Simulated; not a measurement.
**Ca3Lu (Pm-3m): SCF with some post-processing, by script**

Wanted for Ca3Lu (Pm-3m): an SCF with some post-processing.

All numbers are computed with an electronic-structure code through its Python package. Level of theory: DFT PBE, plane waves, PAW.

### Step 1. The structure

Symmetry: Pm-3m, No. 221, cubic system. The conventional cell has a = 5.362 Å, b = 5.362 Å, c = 5.362 Å, α = 90.00°, β = 90.00°, γ = 90.00°. Ca (site symmetry 4/mmm) has 8 Ca at 3.79 Å and 4 Lu at 3.79 Å as nearest neighbours. Around Lu (site symmetry m-3m) lie 12 Ca at 3.79 Å.

POSCAR, read by the script:

```text
Ca3Lu
1.0
   5.36177500    0.00000000    0.00000000
   0.00000000    5.36177500    0.00000000
   0.00000000    0.00000000    5.36177500
Ca Lu
3 1
Direct
   0.50000000    0.00000000    0.00000000
   0.00000000    0.50000000    0.00000000
   0.00000000    0.00000000    0.50000000
   0.50000000    0.50000000    0.50000000
```

### Step 2. The code

File ca3lu.py:

```python
'''One SCF of Ca3Lu and its post-processing.'''

from pathlib import Path
import warnings

import dft
from ase.data import atomic_numbers
from ase.io import read
import matplotlib.pyplot as plt
import numpy as np
import spglib

SETTINGS = {
    'functional': 'PBE',
    'k_spacing': 0.29,
    'filling': 'fermi_dirac',
}

warnings.simplefilter('ignore', dft.DeckWarning)

atoms = read('POSCAR', format='vasp')
cell = dft.Crystal.from_ase(atoms)

model = (
    cell.calculation()
    .functional(SETTINGS['functional'])
    .basis(19 * dft.Ha)
    .kpoints(spacing=SETTINGS['k_spacing'])
    .occupations(SETTINGS['filling'], width=100 * dft.meV)
    .density()
    .electron_localization_function()
    .output_files(volumetric_format='npy')
)
planned = model.session().plan(threads=1)
facts = planned.describe()
print('plan:', facts['n_bands'], 'bands,', len(facts['kpoints_frac']), 'k-points, plane waves', facts['n_pw_range'], 'grid', facts['fft_dense'])
done = planned.execute()
rep = done.report

print('%-22s %14.5f eV' % ('F = E - TS', rep['free_energy_ev']))
print('%-22s %14.5f eV' % ('E', rep['internal_energy_ev']))
print('%-22s %14.5f eV' % ('Harris-Foulkes', rep['harris_foulkes_ev']))
print('%-22s %14.5f eV' % ('Fermi level', rep['fermi_energy_ev']))

# ELF is 0.5 in a uniform gas and nears 1 where pairs localise
folder = Path(done.write_results('elf'))
elf = np.load(folder / 'elf.npy')
peak = np.unravel_index(elf.argmax(), elf.shape)
print(f'largest ELF {elf.max():.3f} at grid fractions', np.round(np.array(peak) / elf.shape, 3))
for level in (0.2, 0.5, 0.7, 0.8, 0.9):
    print(f'share of the cell with ELF over {level}: {np.mean(elf > level):.3f}')

spg_cell = (done.lattice.cell_ang, [s.position_frac for s in done.lattice.sites], [atomic_numbers[s.symbol] for s in done.lattice.sites])
# space group as spglib finds it
found = spglib.get_symmetry_dataset(spg_cell, symprec=1e-3)
print(found.international, found.number, 'point group', found.pointgroup)
for site, letter, group in zip(done.lattice.sites, found.wyckoffs, found.site_symmetry_symbols):
    print(f'  {site.symbol:2s} Wyckoff {letter}  site symmetry {group}')

for term in (dft.EnergyTerm.SMEARING, dft.EnergyTerm.DISPERSION):
    print(f'F without {term.name.lower()}: {dft.free_energy_without(rep, term):.5f} eV')

field = sum(channel.density_e_per_ang3 for channel in done.density().channels[:2])
fig, ax = plt.subplots(figsize=(4, 3.4))
shown = ax.imshow(np.log10(np.clip(field[:, :, 0].T, 1e-3, None)), origin='lower', extent=(0, 1, 0, 1))
fig.colorbar(shown, label='log10 density (e/A^3)')
ax.set(xlabel='fraction of grid vector 1', ylabel='fraction of grid vector 2')
fig.savefig('density_plane.png', dpi=100)
print(f'plane through the origin: {field[:, :, 0].min():.4f} to {field[:, :, 0].max():.4f} e/A^3')
```

### Step 3. What the engine is handed

The engine receives this input:

```yaml
crystal:
  lattice:
    - [5.361775, 0.0, 0.0]
    - [0.0, 5.361775, 0.0]
    - [0.0, 0.0, 5.361775]
  atoms:
    - { symbol: Ca, position: [0.5, 0.0, 0.0] }
    - { symbol: Ca, position: [0.0, 0.5, 0.0] }
    - { symbol: Ca, position: [0.0, 0.0, 0.5] }
    - { symbol: Lu, position: [0.5, 0.5, 0.5] }
basis:
  ecutwfc: 517.016338673772
kpoints:
  mp_grid:
    kspacing: 0.29
hamiltonian:
  xc: pbe
scf:
  occupations:
    method: fermi_dirac
    width: 0.1
output:
  write_density: true
  volumetric_format: npy
  elf: true
```

### Step 4. Running it

Started as:

```console
python ca3lu.py
```

The program printed:

```text
plan: 33 bands, 10 k-points, plane waves [4067, 4130] grid [40, 40, 40]
F = E - TS               -20182.48990 eV
E                        -20182.29187 eV
Harris-Foulkes           -20182.48990 eV
Fermi level                   6.69440 eV
largest ELF 0.872 at grid fractions [0.475 0.475 0.575]
share of the cell with ELF over 0.2: 0.672
share of the cell with ELF over 0.5: 0.256
share of the cell with ELF over 0.7: 0.061
share of the cell with ELF over 0.8: 0.042
share of the cell with ELF over 0.9: 0.000
Pm-3m 221 point group m-3m
  Ca Wyckoff d  site symmetry 4/mm.m
  Ca Wyckoff d  site symmetry 4/mm.m
  Ca Wyckoff d  site symmetry 4/mm.m
  Lu Wyckoff b  site symmetry m-3m
F without smearing: -20182.29187 eV
F without dispersion: -20182.48990 eV
plane through the origin: 0.0541 to 6.9402 e/A^3
```

It took 4.7 s on 1 thread of Arm Neoverse V2, shared host; peak memory 0.53 GiB.

Lines on the test bed's own set-up are left out of the output.

A comment line of the script is reworded here; the code is as run.

### Step 5. What the engine kept of the run

From the engine's report, whether the script printed it or not:

```
             item         value
SCF cycles in all             8
  k-points solved            10
      plane waves          4067
            bands            33
valence electrons            55
 free energy (eV)  -20182.48990
 Fermi level (eV)         6.694
```

### Step 6. Fields in real space

Density in a lattice plane of the grid's cell (edges 5.36 and 5.36 Å, at 0.500 of the third edge), which holds Ca and Lu.

Values in e/Å³, 12 rows by 12 columns:
```
 4.31  2.36  0.39  0.08  0.06  0.07  0.06  0.07  0.06  0.08  0.39  2.36
 0.72  0.39  0.11  0.07  0.07  0.08  0.08  0.08  0.07  0.07  0.11  0.39
 0.09  0.08  0.07  0.07  0.09  0.12  0.14  0.12  0.09  0.07  0.07  0.08
 0.06  0.06  0.07  0.09  0.16  0.54  0.99  0.54  0.16  0.09  0.07  0.06
 0.06  0.07  0.08  0.12  0.54  5.61 14.11  5.61  0.54  0.12  0.08  0.07
 0.06  0.06  0.08  0.14  0.99 14.11 39.56 14.11  0.99  0.14  0.08  0.06
 0.06  0.07  0.08  0.12  0.54  5.61 14.11  5.61  0.54  0.12  0.08  0.07
 0.06  0.06  0.07  0.09  0.16  0.54  0.99  0.54  0.16  0.09  0.07  0.06
 0.09  0.08  0.07  0.07  0.09  0.12  0.14  0.12  0.09  0.07  0.07  0.08
 0.72  0.39  0.11  0.07  0.07  0.08  0.08  0.08  0.07  0.07  0.11  0.39
 4.31  2.36  0.39  0.08  0.06  0.07  0.06  0.07  0.06  0.08  0.39  2.36
 6.84  4.31  0.72  0.09  0.06  0.06  0.06  0.06  0.06  0.09  0.72  4.31
```
Columns run along the first of these edges and rows up along the second, over one cell in 12 and 12 even steps from the bottom left corner. Atoms in the plane (fractional): Ca at (0.00, 0.00), Lu at (0.50, 0.50).

ELF in the same plane.

Ten even steps from '0' (0.07) to '9' (0.87):
```
999951014677777641015999
999720025677777652002799
885200135555555553100258
220000234332223343200002
000012321100000112321000
122333210011211001233322
555553100246764200135555
777652002689998620025677
777642014899999841024677
777642015999999951024677
777642014899999841024677
777652002689998620025677
555553100246764200135555
122333210011211001233322
000012321100000112321000
220000234332223343200002
885200135555555553100258
999720025677777652002799
999951014677777641015999
899961014677777641016999
```
Columns run along the first of these edges and rows up along the second, over one cell in 24 and 20 even steps from the bottom left corner. Atoms in the plane (fractional): Ca at (0.00, 0.00), Lu at (0.50, 0.50).

Both are smooth fields of the valence electrons: close to the nuclei they are not physical.

Maxima of ELF outside the ion cores: 0.69 between the atoms, 2.7 Å from Ca.

### Step 7. Results

```
                     quantity                                value
                  free energy  -20182.4899 eV (-5045.6225 eV/atom)
              gap on the mesh                                 none
highest ELF outside the cores              0.69, between the atoms
```

**Reading.** Filled and empty levels meet on the mesh: no gap at this level. What to keep in mind:
- For a metal this k-point mesh is coarse: on a finer one energies can move by several to tens of meV an atom and pressures by half a GPa or more, differences at one mesh by less.
- Only differences from the Fermi energy are physical; the zero of the scale is a convention.
- Grid values close to the nuclei reflect the PAW or pseudopotential construction, not the all-electron fields.
- This cell is a computed structure, which may not be the phase found in nature.
